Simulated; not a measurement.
# H₂Br (doublet): PBE-QIDH, RPA-PBE over a scan of the distance Br1–H2 along a hydrogen transfer, cc-pVDZ

Aim: run H₂Br (doublet) with these functionals over a scan of the distance Br1–H2 along a hydrogen transfer, and hold them against the top wave-function level at the same points.

Computed with an electronic-structure code, Gaussian basis. Level: cc-pVDZ, all electrons in the functionals, frozen cores in the correlation of double hybrids and RPA.

Plan: PBE-QIDH, RPA-PBE, at 1.321 Å; 1.421 Å; 1.512 Å; 1.603 Å; 1.694 Å; 1.785 Å; 1.876 Å; 1.967 Å; 2.058 Å.

1 further run of the same task is left out (for a known fault of the program).

### Step 1. What is computed

The geometry derives from fragments relaxed apart (PBE0/def2-TZVP) and kept rigid, so it is no stationary point. A hydrogen atom is moved between rigid fragments. No spin-orbit coupling is included. The filled d shell of Br may be among the frozen orbitals whatever the setting's name suggests; the logs give the count.

3 atoms, charge 0, spin multiplicity 2.

Atoms are counted from 1 here; the program's logs count them from 0.

Bond lengths: Br1–H2 1.421 Å.

No dispersion term is added.

The geometry shown and the zero of energy belong to the point 1.421 Å. The yardstick, FCI, and other wave-function levels (R restricted, U unrestricted, valence and pair active spaces) come from earlier runs.

### Step 2. PBE-QIDH, 1.321 Å

The input, in.yaml:

```yaml
crystal:
  periodic: [false, false, false]
  atoms:
    - {symbol: Br, position_ang: [0.000000, 0.000000, -1.374667]}
    - {symbol: H, position_ang: [0.000000, 0.000000, -0.053667]}
    - {symbol: H, position_ang: [0.000000, 0.000000, 1.428333]}
basis:
  gaussian: {orbitals: cc-pVDZ}
magnetization: {spin_polarized: true, initial_magnetization: 1}
hamiltonian: {xc: {name: PBE-QIDH}}
correlation: {electrons: outside_noble_gas}
```

Started as:

```
dft run in.yaml --threads 1 --pin off --events-out ev --progress --plain --max-ram 4096MiB --backend cpu
```

Standard output:

```text
Functional definition: PBE-QIDH
  name "PBE-QIDH"
  cite "Brémond, Sancho-García, Pérez-Jiménez & Adamo, J. Chem. Phys. 141, 031101 (2014) doi:10.1063/1.4890314"
  cite "Perdew, Burke & Ernzerhof, Phys. Rev. Lett. 77, 3865 (1996) doi:10.1103/PhysRevLett.77.3865"
  parameter a = 3^(-1/3)
  parameter c = 1/3
  exchange = (1 - a)*pbe_x + a*exact_x
  correlation = (1 - c)*pbe_c + c*(mp2_os + mp2_ss)
405 factors; integrals over basis functions are off by at most 2.3e-3 eV
mean field evaluation 1: about -70055.1970 eV, gradient 6.9e0 eV
mean field evaluation 2: about -70055.1968 eV, gradient 6.9e0 eV
mean field evaluation 4: about -70055.8092 eV, gradient 1.1e0 eV
mean field evaluation 8: about -70055.8262 eV, gradient 2.6e-2 eV
mean field evaluation 16: about -70055.8263 eV, gradient 5.6e-6 eV
mean field -70055.82625195 eV, -2574.5041292148 hartree, gradient 5.6e-6 eV, S^2 0.752087; 0 other end points of the search recorded, 0 dependent functions left out
14 core orbitals not correlated: weight in the atoms' cores, before any rotation towards them, 1.000 or more for the frozen orbitals, at most 0.000 for the correlated occupied ones
reference -70055.82625924 eV, -2574.5041294824 hartree; 5, 4 occupied and 18, 19 virtual orbitals, 405 factors
second order -3.91503803 eV of doubles, -0.00000000 eV of singles
Total energy: -70057.13127191 eV, -2574.5520878138 hartree
```

Run time: 1.8 s. Hardware: 1 thread of AMD EPYC 7R13, shared host.

From the report: ⟨S²⟩ of the determinant 0.752 (pure doublet: 0.75).

### Step 3. PBE-QIDH, 1.421 Å

The input, in.yaml:

```yaml
crystal:
  periodic: [false, false, false]
  atoms:
    - {symbol: Br, position_ang: [0.000000, 0.000000, -1.407867]}
    - {symbol: H, position_ang: [0.000000, 0.000000, 0.012733]}
    - {symbol: H, position_ang: [0.000000, 0.000000, 1.395133]}
basis:
  gaussian: {orbitals: cc-pVDZ}
magnetization: {spin_polarized: true, initial_magnetization: 1}
hamiltonian: {xc: {name: PBE-QIDH}}
correlation: {electrons: outside_noble_gas}
```

Launched as before.

Standard output, shortened:

```text
Functional definition: PBE-QIDH
  name "PBE-QIDH"
  cite "Brémond, Sancho-García, Pérez-Jiménez & Adamo, J. Chem. Phys. 141, 031101 (2014) doi:10.1063/1.4890314"
  cite "Perdew, Burke & Ernzerhof, Phys. Rev. Lett. 77, 3865 (1996) doi:10.1103/PhysRevLett.77.3865"
[...]
407 factors; integrals over basis functions are off by at most 1.7e-3 eV
[...]
mean field -70055.99788273 eV, -2574.5104365294 hartree, gradient 2.1e-6 eV, S^2 0.755627; 0 other end points of the search recorded, 0 dependent functions left out
14 core orbitals not correlated: weight in the atoms' cores, before any rotation towards them, 1.000 or more for the frozen orbitals, at most 0.000 for the correlated occupied ones
reference -70055.99788987 eV, -2574.5104367919 hartree; 5, 4 occupied and 18, 19 virtual orbitals, 407 factors
second order -3.97004487 eV of doubles, -0.00000000 eV of singles
Total energy: -70057.32123816 eV, -2574.5590689446 hartree
```

Run time: 1.1 s. Hardware: 1 thread of AMD EPYC 7R13, shared host.

From the report: ⟨S²⟩ of the determinant 0.756 (pure doublet: 0.75).

### Step 4. PBE-QIDH, 1.512 Å

The input, in.yaml:

```yaml
crystal:
  periodic: [false, false, false]
  atoms:
    - {symbol: Br, position_ang: [0.000000, 0.000000, -1.438333]}
    - {symbol: H, position_ang: [0.000000, 0.000000, 0.073667]}
    - {symbol: H, position_ang: [0.000000, 0.000000, 1.364667]}
basis:
  gaussian: {orbitals: cc-pVDZ}
magnetization: {spin_polarized: true, initial_magnetization: 1}
hamiltonian: {xc: {name: PBE-QIDH}}
correlation: {electrons: outside_noble_gas}
```

Same command.

Standard output, shortened:

```text
Functional definition: PBE-QIDH
  name "PBE-QIDH"
  cite "Brémond, Sancho-García, Pérez-Jiménez & Adamo, J. Chem. Phys. 141, 031101 (2014) doi:10.1063/1.4890314"
  cite "Perdew, Burke & Ernzerhof, Phys. Rev. Lett. 77, 3865 (1996) doi:10.1103/PhysRevLett.77.3865"
[...]
405 factors; integrals over basis functions are off by at most 1.2e-3 eV
[...]
mean field -70055.96599436 eV, -2574.5092646534 hartree, gradient 3.9e-6 eV, S^2 0.763520; 0 other end points of the search recorded, 0 dependent functions left out
14 core orbitals not correlated: weight in the atoms' cores, before any rotation towards them, 1.000 or more for the frozen orbitals, at most 0.000 for the correlated occupied ones
reference -70055.96600131 eV, -2574.5092649089 hartree; 5, 4 occupied and 18, 19 virtual orbitals, 405 factors
second order -4.01679663 eV of doubles, -0.00000000 eV of singles
Total energy: -70057.30493352 eV, -2574.5584697600 hartree
```

Run time: 2.7 s. Hardware: 1 thread of AMD EPYC 7R13, shared host.

From the report: ⟨S²⟩ of the determinant 0.764 (pure doublet: 0.75).

From 1.421 Å: +0.016 eV.

### Step 5. PBE-QIDH, 1.603 Å

The input, in.yaml:

```yaml
crystal:
  periodic: [false, false, false]
  atoms:
    - {symbol: Br, position_ang: [0.000000, 0.000000, -1.468667]}
    - {symbol: H, position_ang: [0.000000, 0.000000, 0.134333]}
    - {symbol: H, position_ang: [0.000000, 0.000000, 1.334333]}
basis:
  gaussian: {orbitals: cc-pVDZ}
magnetization: {spin_polarized: true, initial_magnetization: 1}
hamiltonian: {xc: {name: PBE-QIDH}}
correlation: {electrons: outside_noble_gas}
```

Same command.

Standard output, shortened:

```text
Functional definition: PBE-QIDH
  name "PBE-QIDH"
  cite "Brémond, Sancho-García, Pérez-Jiménez & Adamo, J. Chem. Phys. 141, 031101 (2014) doi:10.1063/1.4890314"
  cite "Perdew, Burke & Ernzerhof, Phys. Rev. Lett. 77, 3865 (1996) doi:10.1103/PhysRevLett.77.3865"
[...]
405 factors; integrals over basis functions are off by at most 1.1e-3 eV
[...]
mean field -70055.88788496 eV, -2574.5063941858 hartree, gradient 5.4e-6 eV, S^2 0.777550; 0 other end points of the search recorded, 0 dependent functions left out
14 core orbitals not correlated: weight in the atoms' cores, before any rotation towards them, 1.000 or more for the frozen orbitals, at most 0.000 for the correlated occupied ones
reference -70055.88789164 eV, -2574.5063944316 hartree; 5, 4 occupied and 18, 19 virtual orbitals, 405 factors
second order -4.04295114 eV of doubles, -0.00000000 eV of singles
Total energy: -70057.23554202 eV, -2574.5559196696 hartree
```

Wall time 1.4 s (1 thread of AMD EPYC 7R13, shared host).

From the report: ⟨S²⟩ of the determinant 0.778 (pure doublet: 0.75).

From 1.421 Å: +0.086 eV.

### Step 6. PBE-QIDH, 1.694 Å

The input, in.yaml:

```yaml
crystal:
  periodic: [false, false, false]
  atoms:
    - {symbol: Br, position_ang: [0.000000, 0.000000, -1.499000]}
    - {symbol: H, position_ang: [0.000000, 0.000000, 0.195000]}
    - {symbol: H, position_ang: [0.000000, 0.000000, 1.304000]}
basis:
  gaussian: {orbitals: cc-pVDZ}
magnetization: {spin_polarized: true, initial_magnetization: 1}
hamiltonian: {xc: {name: PBE-QIDH}}
correlation: {electrons: outside_noble_gas}
```

The command is unchanged.

Standard output, shortened:

```text
Functional definition: PBE-QIDH
  name "PBE-QIDH"
  cite "Brémond, Sancho-García, Pérez-Jiménez & Adamo, J. Chem. Phys. 141, 031101 (2014) doi:10.1063/1.4890314"
  cite "Perdew, Burke & Ernzerhof, Phys. Rev. Lett. 77, 3865 (1996) doi:10.1103/PhysRevLett.77.3865"
[...]
403 factors; integrals over basis functions are off by at most 1.8e-3 eV
[...]
mean field -70055.87340697 eV, -2574.5058621295 hartree, gradient 4.1e-6 eV, S^2 0.790266; 0 other end points of the search recorded, 0 dependent functions left out
14 core orbitals not correlated: weight in the atoms' cores, before any rotation towards them, 1.000 or more for the frozen orbitals, at most 0.000 for the correlated occupied ones
reference -70055.87341335 eV, -2574.5058623641 hartree; 5, 4 occupied and 18, 19 virtual orbitals, 403 factors
second order -4.03731905 eV of doubles, -0.00000000 eV of singles
Total energy: -70057.21918637 eV, -2574.5553186103 hartree
```

Run time: 1.1 s. Hardware: 1 thread of AMD EPYC 7R13, shared host.

From the report: ⟨S²⟩ of the determinant 0.790 (pure doublet: 0.75).

From 1.421 Å: +0.102 eV.

### Step 7. PBE-QIDH, 1.785 Å

The input, in.yaml:

```yaml
crystal:
  periodic: [false, false, false]
  atoms:
    - {symbol: Br, position_ang: [0.000000, 0.000000, -1.529333]}
    - {symbol: H, position_ang: [0.000000, 0.000000, 0.255667]}
    - {symbol: H, position_ang: [0.000000, 0.000000, 1.273667]}
basis:
  gaussian: {orbitals: cc-pVDZ}
magnetization: {spin_polarized: true, initial_magnetization: 1}
hamiltonian: {xc: {name: PBE-QIDH}}
correlation: {electrons: outside_noble_gas}
```

Launched as before.

Standard output, shortened:

```text
Functional definition: PBE-QIDH
  name "PBE-QIDH"
  cite "Brémond, Sancho-García, Pérez-Jiménez & Adamo, J. Chem. Phys. 141, 031101 (2014) doi:10.1063/1.4890314"
  cite "Perdew, Burke & Ernzerhof, Phys. Rev. Lett. 77, 3865 (1996) doi:10.1103/PhysRevLett.77.3865"
[...]
403 factors; integrals over basis functions are off by at most 1.9e-3 eV
[...]
mean field -70055.98598080 eV, -2574.5099991417 hartree, gradient 6.4e-6 eV, S^2 0.787585; 2 other end points of the search recorded, 0 dependent functions left out
14 core orbitals not correlated: weight in the atoms' cores, before any rotation towards them, 1.000 or more for the frozen orbitals, at most 0.000 for the correlated occupied ones
reference -70055.98598694 eV, -2574.5099993671 hartree; 5, 4 occupied and 18, 19 virtual orbitals, 403 factors
second order -4.00815120 eV of doubles, -0.00000000 eV of singles
Total energy: -70057.32203734 eV, -2574.5590983137 hartree
```

It took 1.4 s on 1 thread of AMD EPYC 7R13, shared host.

From the report: ⟨S²⟩ of the determinant 0.788 (pure doublet: 0.75).

From 1.421 Å: -0.001 eV.

### Step 8. PBE-QIDH, 1.876 Å

The input, in.yaml:

```yaml
crystal:
  periodic: [false, false, false]
  atoms:
    - {symbol: Br, position_ang: [0.000000, 0.000000, -1.559667]}
    - {symbol: H, position_ang: [0.000000, 0.000000, 0.316333]}
    - {symbol: H, position_ang: [0.000000, 0.000000, 1.243333]}
basis:
  gaussian: {orbitals: cc-pVDZ}
magnetization: {spin_polarized: true, initial_magnetization: 1}
hamiltonian: {xc: {name: PBE-QIDH}}
correlation: {electrons: outside_noble_gas}
```

Launched as before.

Standard output, shortened:

```text
Functional definition: PBE-QIDH
  name "PBE-QIDH"
  cite "Brémond, Sancho-García, Pérez-Jiménez & Adamo, J. Chem. Phys. 141, 031101 (2014) doi:10.1063/1.4890314"
  cite "Perdew, Burke & Ernzerhof, Phys. Rev. Lett. 77, 3865 (1996) doi:10.1103/PhysRevLett.77.3865"
[...]
401 factors; integrals over basis functions are off by at most 1.9e-3 eV
[...]
mean field -70056.20680368 eV, -2574.5181142328 hartree, gradient 8.3e-6 eV, S^2 0.773398; 4 other end points of the search recorded, 0 dependent functions left out
14 core orbitals not correlated: weight in the atoms' cores, before any rotation towards them, 1.000 or more for the frozen orbitals, at most 0.000 for the correlated occupied ones
reference -70056.20680970 eV, -2574.5181144539 hartree; 5, 4 occupied and 18, 19 virtual orbitals, 401 factors
second order -3.95684736 eV of doubles, -0.00000000 eV of singles
Total energy: -70057.52575882 eV, -2574.5665849400 hartree
```

Run time: 1.6 s. Hardware: 1 thread of AMD EPYC 7R13, shared host.

From the report: ⟨S²⟩ of the determinant 0.773 (pure doublet: 0.75).

From 1.421 Å: -0.205 eV.

### Step 9. PBE-QIDH, 1.967 Å

The input, in.yaml:

```yaml
crystal:
  periodic: [false, false, false]
  atoms:
    - {symbol: Br, position_ang: [0.000000, 0.000000, -1.590000]}
    - {symbol: H, position_ang: [0.000000, 0.000000, 0.377000]}
    - {symbol: H, position_ang: [0.000000, 0.000000, 1.213000]}
basis:
  gaussian: {orbitals: cc-pVDZ}
magnetization: {spin_polarized: true, initial_magnetization: 1}
hamiltonian: {xc: {name: PBE-QIDH}}
correlation: {electrons: outside_noble_gas}
```

Same command.

Standard output, shortened:

```text
Functional definition: PBE-QIDH
  name "PBE-QIDH"
  cite "Brémond, Sancho-García, Pérez-Jiménez & Adamo, J. Chem. Phys. 141, 031101 (2014) doi:10.1063/1.4890314"
  cite "Perdew, Burke & Ernzerhof, Phys. Rev. Lett. 77, 3865 (1996) doi:10.1103/PhysRevLett.77.3865"
[...]
401 factors; integrals over basis functions are off by at most 1.7e-3 eV
[...]
mean field -70056.43966342 eV, -2574.5266716705 hartree, gradient 5.2e-6 eV, S^2 0.762156; 2 other end points of the search recorded, 0 dependent functions left out
14 core orbitals not correlated: weight in the atoms' cores, before any rotation towards them, 1.000 or more for the frozen orbitals, at most 0.000 for the correlated occupied ones
reference -70056.43966945 eV, -2574.5266718921 hartree; 5, 4 occupied and 18, 19 virtual orbitals, 401 factors
second order -3.88472642 eV of doubles, -0.00000000 eV of singles
Total energy: -70057.73457826 eV, -2574.5742589130 hartree
```

Wall time 1.9 s (1 thread of AMD EPYC 7R13, shared host).

From the report: ⟨S²⟩ of the determinant 0.762 (pure doublet: 0.75).

From 1.421 Å: -0.413 eV.

### Step 10. PBE-QIDH, 2.058 Å

The input, in.yaml:

```yaml
crystal:
  periodic: [false, false, false]
  atoms:
    - {symbol: Br, position_ang: [0.000000, 0.000000, -1.620333]}
    - {symbol: H, position_ang: [0.000000, 0.000000, 0.437667]}
    - {symbol: H, position_ang: [0.000000, 0.000000, 1.182667]}
basis:
  gaussian: {orbitals: cc-pVDZ}
magnetization: {spin_polarized: true, initial_magnetization: 1}
hamiltonian: {xc: {name: PBE-QIDH}}
correlation: {electrons: outside_noble_gas}
```

Same command.

Standard output, shortened:

```text
Functional definition: PBE-QIDH
  name "PBE-QIDH"
  cite "Brémond, Sancho-García, Pérez-Jiménez & Adamo, J. Chem. Phys. 141, 031101 (2014) doi:10.1063/1.4890314"
  cite "Perdew, Burke & Ernzerhof, Phys. Rev. Lett. 77, 3865 (1996) doi:10.1103/PhysRevLett.77.3865"
[...]
401 factors; integrals over basis functions are off by at most 1.4e-3 eV
[...]
mean field -70056.54564843 eV, -2574.5305665475 hartree, gradient 2.7e-6 eV, S^2 0.756907; 2 other end points of the search recorded, 0 dependent functions left out
14 core orbitals not correlated: weight in the atoms' cores, before any rotation towards them, 1.000 or more for the frozen orbitals, at most 0.000 for the correlated occupied ones
reference -70056.54565454 eV, -2574.5305667720 hartree; 5, 4 occupied and 18, 19 virtual orbitals, 401 factors
second order -3.80790740 eV of doubles, -0.00000000 eV of singles
Total energy: -70057.81495700 eV, -2574.5772127774 hartree
```

Run time: 1.2 s. Hardware: 1 thread of AMD EPYC 7R13, shared host.

From the report: ⟨S²⟩ of the determinant 0.757 (pure doublet: 0.75).

From 1.421 Å: -0.494 eV.

### Step 11. RPA-PBE, 1.321 Å

The input, in.yaml:

```yaml
crystal:
  periodic: [false, false, false]
  atoms:
    - {symbol: Br, position_ang: [0.000000, 0.000000, -1.374667]}
    - {symbol: H, position_ang: [0.000000, 0.000000, -0.053667]}
    - {symbol: H, position_ang: [0.000000, 0.000000, 1.428333]}
basis:
  gaussian: {orbitals: cc-pVDZ}
magnetization: {spin_polarized: true, initial_magnetization: 1}
hamiltonian: {xc: {name: PBE}}
correlation: {method: rpa, electrons: outside_noble_gas}
```

Same command.

Standard output:

```text
Functional definition: PBE
  name "PBE"
  cite "Perdew, Burke & Ernzerhof, Phys. Rev. Lett. 77, 3865 (1996) doi:10.1103/PhysRevLett.77.3865"
  parent pbe
  parameter kappa = 0.804
  parameter beta = 0.06672455060314922
  exchange = pbe_x(kappa = kappa, mu = beta*pi^2/3)
  correlation = pbe_c(beta = beta)
405 factors; integrals over basis functions are off by at most 2.3e-3 eV
mean field evaluation 1: about -70064.3508 eV, gradient 5.3e0 eV
mean field evaluation 2: about -70064.3484 eV, gradient 5.3e0 eV
mean field evaluation 4: about -70064.6051 eV, gradient 5.1e-1 eV
mean field evaluation 8: about -70064.6069 eV, gradient 6.5e-3 eV
mean field -70064.60692349 eV, -2574.8268129419 hartree, gradient 4.3e-6 eV, S^2 0.750962; 0 other end points of the search recorded, 0 dependent functions left out
14 core orbitals not correlated: weight in the atoms' cores, before any rotation towards them, 1.000 or more for the frozen orbitals, at most 0.000 for the correlated occupied ones
reference -70026.95632826 eV, -2573.4431790877 hartree; 5, 4 occupied and 18, 19 virtual orbitals, 405 factors
Total energy: -70033.12640233 eV, -2573.6699251277 hartree
```

Wall time 0.79 s (1 thread of AMD EPYC 7R13, shared host).

From the report: ⟨S²⟩ of the determinant 0.751 (pure doublet: 0.75).

### Step 12. RPA-PBE, 1.421 Å

The input, in.yaml:

```yaml
crystal:
  periodic: [false, false, false]
  atoms:
    - {symbol: Br, position_ang: [0.000000, 0.000000, -1.407867]}
    - {symbol: H, position_ang: [0.000000, 0.000000, 0.012733]}
    - {symbol: H, position_ang: [0.000000, 0.000000, 1.395133]}
basis:
  gaussian: {orbitals: cc-pVDZ}
magnetization: {spin_polarized: true, initial_magnetization: 1}
hamiltonian: {xc: {name: PBE}}
correlation: {method: rpa, electrons: outside_noble_gas}
```

The command is unchanged.

Standard output, shortened:

```text
Functional definition: PBE
  name "PBE"
  cite "Perdew, Burke & Ernzerhof, Phys. Rev. Lett. 77, 3865 (1996) doi:10.1103/PhysRevLett.77.3865"
  parent pbe
[...]
407 factors; integrals over basis functions are off by at most 1.7e-3 eV
[...]
mean field -70064.89071732 eV, -2574.8372421729 hartree, gradient 2.1e-6 eV, S^2 0.751984; 2 other end points of the search recorded, 0 dependent functions left out
14 core orbitals not correlated: weight in the atoms' cores, before any rotation towards them, 1.000 or more for the frozen orbitals, at most 0.000 for the correlated occupied ones
reference -70027.05436925 eV, -2573.4467820276 hartree; 5, 4 occupied and 18, 19 virtual orbitals, 407 factors
Total energy: -70033.34417834 eV, -2573.6779282482 hartree
```

Run time: 2.1 s. Hardware: 1 thread of AMD EPYC 7R13, shared host.

From the report: ⟨S²⟩ of the determinant 0.752 (pure doublet: 0.75).

### Step 13. RPA-PBE, 1.512 Å

The input, in.yaml:

```yaml
crystal:
  periodic: [false, false, false]
  atoms:
    - {symbol: Br, position_ang: [0.000000, 0.000000, -1.438333]}
    - {symbol: H, position_ang: [0.000000, 0.000000, 0.073667]}
    - {symbol: H, position_ang: [0.000000, 0.000000, 1.364667]}
basis:
  gaussian: {orbitals: cc-pVDZ}
magnetization: {spin_polarized: true, initial_magnetization: 1}
hamiltonian: {xc: {name: PBE}}
correlation: {method: rpa, electrons: outside_noble_gas}
```

The command is unchanged.

Standard output, shortened:

```text
Functional definition: PBE
  name "PBE"
  cite "Perdew, Burke & Ernzerhof, Phys. Rev. Lett. 77, 3865 (1996) doi:10.1103/PhysRevLett.77.3865"
  parent pbe
[...]
405 factors; integrals over basis functions are off by at most 1.2e-3 eV
[...]
mean field -70064.97041130 eV, -2574.8401708727 hartree, gradient 4.5e-6 eV, S^2 0.753650; 2 other end points of the search recorded, 0 dependent functions left out
14 core orbitals not correlated: weight in the atoms' cores, before any rotation towards them, 1.000 or more for the frozen orbitals, at most 0.000 for the correlated occupied ones
reference -70026.94455400 eV, -2573.4427463917 hartree; 5, 4 occupied and 18, 19 virtual orbitals, 405 factors
Total energy: -70033.36665250 eV, -2573.6787541584 hartree
```

Wall time 1.3 s (1 thread of AMD EPYC 7R13, shared host).

From the report: ⟨S²⟩ of the determinant 0.754 (pure doublet: 0.75).

From 1.421 Å: -0.022 eV.

### Step 14. RPA-PBE, 1.603 Å

The input, in.yaml:

```yaml
crystal:
  periodic: [false, false, false]
  atoms:
    - {symbol: Br, position_ang: [0.000000, 0.000000, -1.468667]}
    - {symbol: H, position_ang: [0.000000, 0.000000, 0.134333]}
    - {symbol: H, position_ang: [0.000000, 0.000000, 1.334333]}
basis:
  gaussian: {orbitals: cc-pVDZ}
magnetization: {spin_polarized: true, initial_magnetization: 1}
hamiltonian: {xc: {name: PBE}}
correlation: {method: rpa, electrons: outside_noble_gas}
```

The command is unchanged.

Standard output, shortened:

```text
Functional definition: PBE
  name "PBE"
  cite "Perdew, Burke & Ernzerhof, Phys. Rev. Lett. 77, 3865 (1996) doi:10.1103/PhysRevLett.77.3865"
  parent pbe
[...]
405 factors; integrals over basis functions are off by at most 1.1e-3 eV
[...]
mean field -70064.99158349 eV, -2574.8409489363 hartree, gradient 2.0e-6 eV, S^2 0.755726; 5 other end points of the search recorded, 0 dependent functions left out
14 core orbitals not correlated: weight in the atoms' cores, before any rotation towards them, 1.000 or more for the frozen orbitals, at most 0.000 for the correlated occupied ones
reference -70026.79568946 eV, -2573.4372757209 hartree; 5, 4 occupied and 18, 19 virtual orbitals, 405 factors
Total energy: -70033.35652708 eV, -2573.6783820563 hartree
```

Wall time 2.7 s (1 thread of AMD EPYC 7R13, shared host).

From the report: ⟨S²⟩ of the determinant 0.756 (pure doublet: 0.75).

From 1.421 Å: -0.012 eV.

[end of part 1 of 2]
